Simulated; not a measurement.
# TiSi: a jump of Pb

Aim: the barrier when Pb trades places with a neighbouring Si vacancy in TiSi, in a supercell of 16 host sites. The ends are relaxed and joined by a climbing-image nudged elastic band.

Program: an electronic-structure code. Level of theory: DFT PBE, scalar-relativistic, plane waves, PAW. These are calculated values, not measurements.

1 further run of the same task is left out (set aside as unsound or not needed).

## Step 1: The structure to begin with

It takes space group Pnma (No. 62, orthorhombic). The conventional cell has a = 6.532 Å, b = 3.650 Å, c = 5.008 Å, α = 90.00°, β = 90.00°, γ = 90.00°. Ti (site symmetry m) has 7 Si at 2.57 to 2.77 Å as nearest neighbours. Si (site symmetry m) has 2 Si at 2.41 Å and 7 Ti at 2.57 to 2.77 Å as nearest neighbours.

As a file:

```
Ti Si
1.0
     6.53162    0.00000    0.00000
     0.00000    3.64968    0.00000
     0.00000    0.00000    5.00795
Ti Si
4 4
Direct
  0.67614 0.25000 0.37112
  0.32386 0.75000 0.62888
  0.82386 0.75000 0.87112
  0.17614 0.25000 0.12888
  0.54415 0.25000 0.85419
  0.45585 0.75000 0.14581
  0.95585 0.75000 0.35419
  0.04415 0.25000 0.64581
```

It goes back to an entry of the Materials Project, which need not be the stable form.

This cell was relaxed beforehand with the same method: volume 14.92 Å³/atom, gap on the mesh none (metal).

## Step 2: Relaxing the first end

The supercell's rows are 0 1 -1; 0 1 1; 1 0 0 in vectors of the relaxed cell. Atom 9 is the Pb that will move.

Input file input.yaml:

```yaml
crystal:
  lattice:
    - [0.0, 3.6496799007, -5.0079451032]
    - [0.0, 3.6496799007, 5.0079451032]
    - [6.5316152239, 0.0, 0.0]
  atoms:
    - { symbol: Ti, position: [0.9394384962, 0.3105615038, 0.6761375941] }
    - { symbol: Ti, position: [0.4394384962, 0.8105615038, 0.6761375941] }
    - { symbol: Ti, position: [0.0605615038, 0.6894384962, 0.3238624059] }
    - { symbol: Ti, position: [0.5605615038, 0.1894384962, 0.3238624059] }
    - { symbol: Ti, position: [0.9394384962, 0.8105615038, 0.8238624059] }
    - { symbol: Ti, position: [0.4394384962, 0.3105615038, 0.8238624059] }
    - { symbol: Ti, position: [0.0605615038, 0.1894384962, 0.1761375941] }
    - { symbol: Ti, position: [0.5605615038, 0.6894384962, 0.1761375941] }
    - { symbol: Pb, position: [0.6979049001, 0.5520950999, 0.5441529985] }
    - { symbol: Si, position: [0.1979049001, 0.0520950999, 0.5441529985] }
    - { symbol: Si, position: [0.8020950999, 0.9479049001, 0.4558470015] }
    - { symbol: Si, position: [0.1979049001, 0.5520950999, 0.9558470015] }
    - { symbol: Si, position: [0.6979049001, 0.0520950999, 0.9558470015] }
    - { symbol: Si, position: [0.8020950999, 0.4479049001, 0.0441529985] }
    - { symbol: Si, position: [0.3020950999, 0.9479049001, 0.0441529985] }
basis:
  ecutwfc: 420
  xc_grid: 2
kpoints:
  mp_grid: { grid: [4, 4, 4], shift: [0.5, 0.5, 0.5] }
hamiltonian:
  xc: pbe
scf:
  occupations: { method: gaussian, width: 0.1 }
output:
  forces: true
  stress: false
  eigenvalues: true
  write_density: true
  write_potential: true
  elf: true
  volumetric_format: npy
relax:
  adjacent_minimum: "off"
  f_tol: 0.02
  max_steps: 60
```

Run with:

```sh
$ dft run input.yaml --threads 4 --pin off --max-ram 10240MiB --backend cpu --events-out ev --progress --plain --runs-dir out
```

What it wrote (excerpt; [...] marks lines left out):

```text
Warning: RAYON_NUM_THREADS=4 ignored (pool sized by the plan → 4); use --threads N
[...]
Pseudopotentials: kind: paw
Pseudopotential: Ti, paw, valence charge 12, recommended cutoff 420 eV (normal), Ti.paw
Pseudopotential: Pb, paw, valence charge 14, recommended cutoff 420 eV (normal), Pb.paw
Pseudopotential: Si, paw, valence charge 4, recommended cutoff 420 eV (normal), Si.paw
Functional definition: PBE
[...]
Crystal: 15 atoms, lattice volume = 238.762 Å³
Basis set: ecut = 420 eV, 4649 PW (Γ), exchange–correlation on 90×90×90 points (8 copies of the dense FFT grid, shifted against one another)
Bands: 82, of which v1, the nominal top of the filled ones, is band 67 counted from 1 (66 counted from 0)
Symmetry: 1 space group operations
Space group: P1 (ITA 1), of the structure as read, at distance tolerance 6.2e-5 Å
k-points: 32 of 64 (time reversal used)
[...]
SCF iter   1: F=—  HF=-35724.565571 eV  |F-HF|=—  |Δ(HF+E_count)|=         —  Δρ=5.26e-3  dr2=1.08e-1  ethr=1.77e-3  ⟨swp⟩=6.0  Hψ=12347  notcnv=0
[...]
relax step   1: F+E_penalty+E_count = -35724.55680530 eV  Δ(F+E_penalty+E_count) = +0.000e0 eV  max|allowed force component| = 2.657e0 eV/Å  Δτ_max = 0.0000 Å  (6 SCF iters, dr2 threshold 1.00e-5 eV, accepted)
[...]
relax step   4: F+E_penalty+E_count = -35725.82329326 eV  Δ(F+E_penalty+E_count) = -3.626e-2 eV  max|allowed force component| = 1.193e-1 eV/Å  Δτ_max = 0.1001 Å  (7 SCF iters, dr2 threshold 2.88e-6 eV, accepted)
[...]
relax step   5: F+E_penalty+E_count = -35725.82789779 eV  Δ(F+E_penalty+E_count) = -4.605e-3 eV  max|allowed force component| = 2.855e-2 eV/Å  Δτ_max = 0.0199 Å  (6 SCF iters, dr2 threshold 2.96e-6 eV, accepted)
```

## Step 3: The output, continued: Pb on a Si site beside a Si vacancy, charge +0, atoms relaxed

The log, continued (excerpt; [...] marks lines left out):

```text
SCF iter   1: F=—  HF=-35725.828434 eV  |F-HF|=—  |Δ(HF+E_count)|=         —  Δρ=3.84e-4  dr2=1.02e-3  ethr=8.74e-6  ⟨swp⟩=2.0  Hψ=4226  notcnv=0
[...]
SCF iter   6: F=-35725.828182 eV  HF=-35725.828182 eV  |F-HF|=8.75e-9  |Δ(HF+E_count)|=   1.01e-8  Δρ=1.85e-6  dr2=9.90e-9  ethr=4.58e-11  ⟨swp⟩=13.9  Hψ=18683  notcnv=0
[...]
relax step   6: F+E_penalty+E_count = -35725.82818225 eV  Δ(F+E_penalty+E_count) = -2.845e-4 eV  max|allowed force component| = 5.225e-3 eV/Å  Δτ_max = 0.0035 Å  (6 SCF iters, accepted)
SCF converged after 6 iterations
Free energy (F): -35725.828182 eV
[...]
E sigma→0 (E₀):  -35725.800907 eV
Entropy (-TS):   -0.054551 eV (-3.637 meV/atom)
Fermi energy:    12.812946 eV
[...]
--- Forces (eV/Å), atoms counted from 1 ---
  atom   1  Ti    -0.00240425    -0.00276018    -0.00071662
  atom   2  Ti     0.00177043    -0.00169362    -0.00303824
[...]
    - { symbol: Ti, position: [0.9491761083168524, 0.8153258032387245, 0.8225640767440371] }
    - { symbol: Ti, position: [0.42429713929675755, 0.2929588165571642, 0.8553190206041776] }
    - { symbol: Ti, position: [0.06165148000410507, 0.187093022757425, 0.17528194761824456] }
    - { symbol: Ti, position: [0.5685938467790314, 0.7052890127946129, 0.16241745302740387] }
    - { symbol: Pb, position: [0.6432224280443034, 0.5253359114615149, 0.5366759694436323] }
    - { symbol: Si, position: [0.20465060021685277, 0.08087979599460615, 0.536213481215553] }
    - { symbol: Si, position: [0.8148215597844266, 0.957196851188683, 0.4594386648581264] }
    - { symbol: Si, position: [0.2027202062824216, 0.5518141900571217, 0.9566659424562263] }
    - { symbol: Si, position: [0.7035728901912929, 0.056853545651052384, 0.9469376994350015] }
    - { symbol: Si, position: [0.8065384409992824, 0.4495157243449297, 0.048628093246335984] }
    - { symbol: Si, position: [0.29637636539900936, 0.9368649741783089, 0.04664457814869445] }
```

It took 3.8 min on 4 threads of Intel Xeon at 2.50GHz (Skylake/Cascade Lake), shared host; peak memory 1.1 GiB.

Relaxation path:

```csv
step,energy from step 1 (eV/cell),largest force component (eV/Å)
1,0.0000,2.6571
2,-1.1382,0.4706
3,-1.2302,0.2148
4,-1.2665,0.1193
5,-1.2711,0.0286
6,-1.2714,0.0052
```

Step 1 is the start.

Largest move: Pb9, 0.33 Å.

For the maps the cell is shifted so that the defect's site lies at its middle.

Density in a lattice plane of the grid's cell (edges 6.20 and 6.20 Å, at 0.506 of the third edge), which holds Pb and Si.

Ten even steps from '0' (0.06 e/Å³) to '9' (9.09 e/Å³):
```
000000000000000000000000
000000000000000000000000
000000000000000000000000
000000000000000000000000
000000000000000000000000
000000000000000000000000
000000000000000000000000
000000000001232100000000
000000000013675210000000
000000000136996200000000
000000000136873100000000
000000000123421000000000
000000000011100000000000
000000000000000000000000
000000000000000000000000
000000000000000000000000
000000000000000000000000
000000000000000000000000
000000000000000000000000
000000000000000000000000
```
Columns run along the first of these edges and rows up along the second, over one cell in 24 and 20 even steps from the bottom left corner. Atoms in the plane (fractional): Pb at (0.51, 0.49), Si at (0.08, 0.05).

ELF in the same plane.

Ten even steps from ' ' (0.00) to '@' (0.79):
```
++++**%%@@%%**--::::--++%%@@@@##++==++##%%%%%%##
%%@@@@@@%%++::......::==##@@%%**====**##%%%%%%%%
%%@@@@##==::..::::....--**%%%%******##########%%
######++::..::::::....--**##%%%%######**++++++**
++++++--::..::::......--++****##******++==----==
--====--..........::--==================----::::
::------::......::============----======----::::
----==--::::::--========--::----==--==++==------
======--::::--========::    ..--====++++++======
==----::::::--======::        --====++**++======
::::::....::--======::      ::====++++==----::::
............::--====--::::::====++==--::........
..::::::::::::--==============++==::............
::==++++==--------========++++==--......::::....
++##%%%%##**==================--::....::::....::
%%@@@@%%%%%%##**==--------------::::........--**
@@##****##%%%%##++--::::::--==++====------==**%%
**------++%%@@%%**==--::--++##%%%%##******##%%%%
----++==**@@@@%%**==--==++##@@@@@@%%%%%%%%%%%%**
::::--==%%@@@@##==----++##@@@@@@##****%%%%%%%%**
```
Columns run along the first of these edges and rows up along the second, over one cell in 24 and 20 even steps from the bottom left corner. Atoms in the plane (fractional): Pb at (0.51, 0.49), Si at (0.08, 0.05).

Both are smooth fields of the valence electrons: close to the nuclei they are not physical.

Maxima of ELF outside the ion cores: 0.85 beside Si, off the lines to its neighbours, 1.0 Å from Si; 0.75 on the Si–Si line, 1.2 Å from Si; 0.52 between the atoms, 1.9 Å from Ti.

## Step 4: The cell after the jump, relaxed

Pb now sits on the site that was empty.

input.yaml, as its differences from that of step 2:

```diff
@@ -14,3 +14,3 @@
     - { symbol: Ti, position: [0.5605615038, 0.6894384962, 0.1761375941] }
-    - { symbol: Pb, position: [0.6979049001, 0.5520950999, 0.5441529985] }
+    - { symbol: Pb, position: [0.3020950999, 0.4479049001, 0.4558470015] }
     - { symbol: Si, position: [0.1979049001, 0.0520950999, 0.5441529985] }
```

Run with:

```sh
$ dft run input.yaml --threads 4 --pin off --max-ram 10240MiB --backend cpu --events-out ev --progress --plain --runs-dir out
```

What it wrote (excerpt; [...] marks lines left out):

```text
Warning: RAYON_NUM_THREADS=4 ignored (pool sized by the plan → 4); use --threads N
[...]
[... 5 set-up lines as earlier in the session ...]
[...]
Crystal: 15 atoms, lattice volume = 238.762 Å³
Basis set: ecut = 420 eV, 4649 PW (Γ), exchange–correlation on 90×90×90 points (8 copies of the dense FFT grid, shifted against one another)
Bands: 82, of which v1, the nominal top of the filled ones, is band 67 counted from 1 (66 counted from 0)
[... 2 set-up lines as earlier in the session ...]
k-points: 32 of 64 (time reversal used)
[...]
SCF iter   1: F=—  HF=-35724.565762 eV  |F-HF|=—  |Δ(HF+E_count)|=         —  Δρ=5.26e-3  dr2=1.08e-1  ethr=1.77e-3  ⟨swp⟩=6.0  Hψ=12328  notcnv=0
[...]
relax step   1: F+E_penalty+E_count = -35724.55680529 eV  Δ(F+E_penalty+E_count) = +0.000e0 eV  max|allowed force component| = 2.657e0 eV/Å  Δτ_max = 0.0000 Å  (6 SCF iters, dr2 threshold 1.00e-5 eV, accepted)
[...]
relax step   4: F+E_penalty+E_count = -35725.82329316 eV  Δ(F+E_penalty+E_count) = -3.626e-2 eV  max|allowed force component| = 1.193e-1 eV/Å  Δτ_max = 0.1001 Å  (7 SCF iters, dr2 threshold 2.88e-6 eV, accepted)
[...]
relax step   5: F+E_penalty+E_count = -35725.82789781 eV  Δ(F+E_penalty+E_count) = -4.605e-3 eV  max|allowed force component| = 2.855e-2 eV/Å  Δτ_max = 0.0199 Å  (6 SCF iters, dr2 threshold 2.96e-6 eV, accepted)
[...]
SCF iter   2: F=—  HF=-35725.828355 eV  |F-HF|=—  |Δ(HF+E_count)|=   8.29e-5  Δρ=2.02e-4  dr2=3.14e-4  ethr=7.63e-7  ⟨swp⟩=1.0  Hψ=3040  notcnv=0
```

## Step 5: The output, continued: Pb after trading places with the vacancy, charge +0, atoms relaxed

The log, continued (excerpt; [...] marks lines left out):

```text
SCF iter   3: F=—  HF=-35725.828304 eV  |F-HF|=—  |Δ(HF+E_count)|=   5.08e-5  Δρ=3.42e-5  dr2=7.26e-6  ethr=2.35e-7  ⟨swp⟩=2.0  Hψ=3153  notcnv=0
[...]
SCF iter   6: F=-35725.828182 eV  HF=-35725.828182 eV  |F-HF|=8.59e-9  |Δ(HF+E_count)|=   1.00e-8  Δρ=1.84e-6  dr2=9.74e-9  ethr=4.55e-11  ⟨swp⟩=13.9  Hψ=18679  notcnv=0
[...]
relax step   6: F+E_penalty+E_count = -35725.82818225 eV  Δ(F+E_penalty+E_count) = -2.844e-4 eV  max|allowed force component| = 5.224e-3 eV/Å  Δτ_max = 0.0035 Å  (6 SCF iters, accepted)
SCF converged after 6 iterations
Free energy (F): -35725.828182 eV
[...]
E sigma→0 (E₀):  -35725.800907 eV
Entropy (-TS):   -0.054551 eV (-3.637 meV/atom)
Fermi energy:    12.812946 eV
[...]
--- Forces (eV/Å), atoms counted from 1 ---
  atom   1  Ti    -0.00058506     0.00381684     0.00132116
  atom   2  Ti     0.00234098     0.00096765     0.00055242
[...]
    - { symbol: Ti, position: [0.938348517017685, 0.8129069723285401, 0.8247180529557551] }
    - { symbol: Ti, position: [0.4314061648447301, 0.29471099171414467, 0.8375825479331961] }
    - { symbol: Ti, position: [0.050823886290946405, 0.18467418726116114, 0.1774359242065506] }
    - { symbol: Ti, position: [0.5757028694116292, 0.7070411904973685, 0.1446809728879792] }
    - { symbol: Pb, position: [0.3567776026254435, 0.47466409407321425, 0.46332401668407885] }
    - { symbol: Si, position: [0.18517844609757922, 0.04280317676866324, 0.5405613469261807] }
    - { symbol: Si, position: [0.7953493726820655, 0.9191201820003876, 0.4637865195107563] }
    - { symbol: Si, position: [0.1934615632883812, 0.550484279609277, 0.9513718965768755] }
    - { symbol: Si, position: [0.7036236155800059, 0.06313502738482324, 0.953355416578201] }
    - { symbol: Si, position: [0.797279802290458, 0.4481857997404176, 0.04333407427613895] }
    - { symbol: Si, position: [0.29642711425284035, 0.9431464558203442, 0.05306229620591089] }
```

Run time: 3.6 min. Hardware: 4 threads of Intel Xeon at 2.50GHz (Skylake/Cascade Lake), shared host; peak memory 1.1 GiB.

Relaxation path:

```csv
step,energy from step 1 (eV/cell),largest force component (eV/Å)
1,0.0000,2.6571
2,-1.1382,0.4706
3,-1.2302,0.2148
4,-1.2665,0.1193
5,-1.2711,0.0285
6,-1.2714,0.0052
```

Step 1 is the start.

The atom that moved most is Pb9, by 0.33 Å.

The maps below use the cell's axes, with the origin moved to put the defect at the centre.

Density in a lattice plane of the grid's cell (edges 6.20 and 6.20 Å, at 0.494 of the third edge), which holds Pb and Si.

Ten even steps from '0' (0.06 e/Å³) to '9' (9.09 e/Å³):
```
000000000000000000000000
000000000000000000000000
000000000000000000000000
000000000000000000000000
000000000000000000000000
000000000000000000000000
000000000000111000000000
000000000012432100000000
000000000137863100000000
000000000269963100000000
000000001257631000000000
000000000123210000000000
000000000000000000000000
000000000000000000000000
000000000000000000000000
000000000000000000000000
000000000000000000000000
000000000000000000000000
000000000000000000000000
000000000000000000000000
```
Columns run along the first of these edges and rows up along the second, over one cell in 24 and 20 even steps from the bottom left corner. Atoms in the plane (fractional): Pb at (0.49, 0.51), Si at (0.92, 0.95).

ELF in the same plane.

Values, 12 rows by 12 columns:
```
0.40 0.67 0.57 0.60 0.70 0.63 0.35 0.26 0.52 0.78 0.47 0.36
0.74 0.43 0.19 0.21 0.32 0.33 0.23 0.24 0.43 0.68 0.62 0.62
0.45 0.13 0.17 0.13 0.18 0.36 0.38 0.36 0.32 0.39 0.57 0.67
0.13 0.11 0.16 0.11 0.34 0.41 0.38 0.38 0.33 0.21 0.22 0.27
0.15 0.15 0.18 0.35 0.39 0.30 0.08 0.24 0.36 0.23 0.13 0.15
0.34 0.36 0.45 0.45 0.35 0.06 0.00 0.22 0.37 0.28 0.19 0.27
0.30 0.29 0.39 0.38 0.33 0.19 0.19 0.37 0.40 0.23 0.22 0.33
0.24 0.21 0.29 0.36 0.31 0.32 0.34 0.36 0.17 0.10 0.16 0.30
0.40 0.32 0.35 0.49 0.56 0.54 0.43 0.15 0.13 0.17 0.16 0.41
0.68 0.55 0.55 0.61 0.55 0.64 0.52 0.15 0.21 0.15 0.31 0.69
0.61 0.65 0.69 0.47 0.38 0.68 0.62 0.22 0.16 0.29 0.70 0.72
0.22 0.67 0.71 0.55 0.63 0.79 0.59 0.31 0.40 0.73 0.67 0.25
```
Columns run along the first of these edges and rows up along the second, over one cell in 12 and 12 even steps from the bottom left corner. Atoms in the plane (fractional): Pb at (0.49, 0.51), Si at (0.92, 0.95).

Both are smooth fields of the valence electrons: close to the nuclei they are not physical.

Outside the cores ELF peaks at 0.85 beside Si, off the lines to its neighbours, 1.0 Å from Si; 0.75 on the Si–Si line, 1.2 Å from Si; 0.52 between the atoms, 1.9 Å from Ti.

## Step 6: Variant: mp_grid.grid [2, 2, 2], scf.algorithm density_mixing

Input file input.yaml:

```yaml
crystal:
  lattice:
    - [0.0, 3.6496799007, -5.0079451032]
    - [0.0, 3.6496799007, 5.0079451032]
    - [6.5316152239, 0.0, 0.0]
  atoms:
    - { symbol: Ti, position: [0.9263479294, 0.3077418578, 0.670441174] }
    - { symbol: Ti, position: [0.4402183639, 0.844704592, 0.6922875493] }
    - { symbol: Ti, position: [0.0437754969, 0.6883206743, 0.3175446853] }
    - { symbol: Ti, position: [0.5673743554, 0.1662654188, 0.3223605282] }
    - { symbol: Ti, position: [0.938348517, 0.8129069723, 0.824718053] }
    - { symbol: Ti, position: [0.4314061648, 0.2947109917, 0.8375825479] }
    - { symbol: Ti, position: [0.0508238863, 0.1846741873, 0.1774359242] }
    - { symbol: Ti, position: [0.5757028694, 0.7070411905, 0.1446809729] }
    - { symbol: Pb, position: [0.3567776026, 0.4746640941, 0.4633240167] }
    - { symbol: Si, position: [0.1851784461, 0.0428031768, 0.5405613469] }
    - { symbol: Si, position: [0.7953493727, 0.919120182, 0.4637865195] }
    - { symbol: Si, position: [0.1934615633, 0.5504842796, 0.9513718966] }
    - { symbol: Si, position: [0.7036236156, 0.0631350274, 0.9533554166] }
    - { symbol: Si, position: [0.7972798023, 0.4481857997, 0.0433340743] }
    - { symbol: Si, position: [0.2964271143, 0.9431464558, 0.0530622962] }
basis:
  ecutwfc: 420
  xc_grid: 2
kpoints:
  mp_grid: { grid: [2, 2, 2], shift: [0.5, 0.5, 0.5] }
hamiltonian:
  xc: pbe
scf:
  occupations: { method: gaussian, width: 0.1 }
  algorithm: density_mixing
output:
  forces: true
  eigenvalues: true
```

Run with:

```sh
$ dft run input.yaml --threads 4 --pin off --max-ram 10240MiB --backend cpu --events-out ev --progress --plain --runs-dir out
```

What it wrote (excerpt; [...] marks lines left out):

```text
Warning: RAYON_NUM_THREADS=4 ignored (pool sized by the plan → 4); use --threads N
[...]
[... 5 set-up lines as earlier in the session ...]
[...]
Crystal: 15 atoms, lattice volume = 238.762 Å³
Basis set: ecut = 420 eV, 4649 PW (Γ), exchange–correlation on 90×90×90 points (8 copies of the dense FFT grid, shifted against one another)
Bands: 82, of which v1, the nominal top of the filled ones, is band 67 counted from 1 (66 counted from 0)
[... 2 set-up lines as earlier in the session ...]
k-points: 4 of 8 (time reversal used)
[...]
SCF iter   1: F=—  HF=-35725.939891 eV  |F-HF|=—  |Δ(HF+E_count)|=         —  Δρ=5.92e-3  dr2=1.21e-1  ethr=1.77e-3  ⟨swp⟩=6.0  Hψ=1487  notcnv=0
[...]
SCF iter   8: F=-35725.929159 eV  HF=-35725.929159 eV  |F-HF|=4.74e-9  |Δ(HF+E_count)|=   5.94e-9  Δρ=1.96e-6  dr2=1.28e-8  ethr=7.46e-11  ⟨swp⟩=12.8  Hψ=1410  notcnv=0
[...]
SCF converged after 8 iterations
Free energy (F): -35725.929159 eV
[...]
E sigma→0 (E₀):  -35725.904275 eV
Entropy (-TS):   -0.049767 eV (-3.318 meV/atom)
Fermi energy:    12.840904 eV
[...]
--- Forces (eV/Å), atoms counted from 1 ---
  atom   1  Ti    -0.08935058    -0.02532035     0.01439272
  atom   2  Ti    -0.00024183    -0.05185106    -0.05826987
  atom   3  Ti     0.04919012    -0.08566311    -0.03368923
  atom   4  Ti     0.01180767     0.10265134     0.10857878
  atom   5  Ti     0.16767701    -0.00997200    -0.01609886
  atom   6  Ti     0.07299879     0.01094292     0.08688372
  atom   7  Ti    -0.24882684     0.03085891    -0.01924566
  atom   8  Ti    -0.06880378     0.02778821    -0.14975865
[...]
--- Band table (eV) ---
[...]
```

It took 5 s on 4 threads of Intel Xeon at 2.50GHz (Skylake/Cascade Lake), shared host; peak memory 0.69 GiB.

```csv
run,ending,energy change,gap (eV),force (eV/Å),cycles,time
step 4,converged,0,0.00,0.01,-,3.6 min
variant,converged,-6.7 meV/atom,0.09,0.25,8,5 s
```

Changing the k-point mesh and solver moves the energy by -6.7 meV/atom, and the mesh shows a spacing of 0.09 eV at the Fermi level, which on a coarse mesh need not be a gap and the largest force goes from 0.01 to 0.25 eV/Å. Sampling errors of the energy have no fixed sign. Of the settings changed, the mesh is the one that moves energies this far. A gap read on a mesh depends on which points the mesh holds, and a coarse mesh shifts the density too. These settings are too coarse to quote as the system's properties.

[end of part 1 of 2]
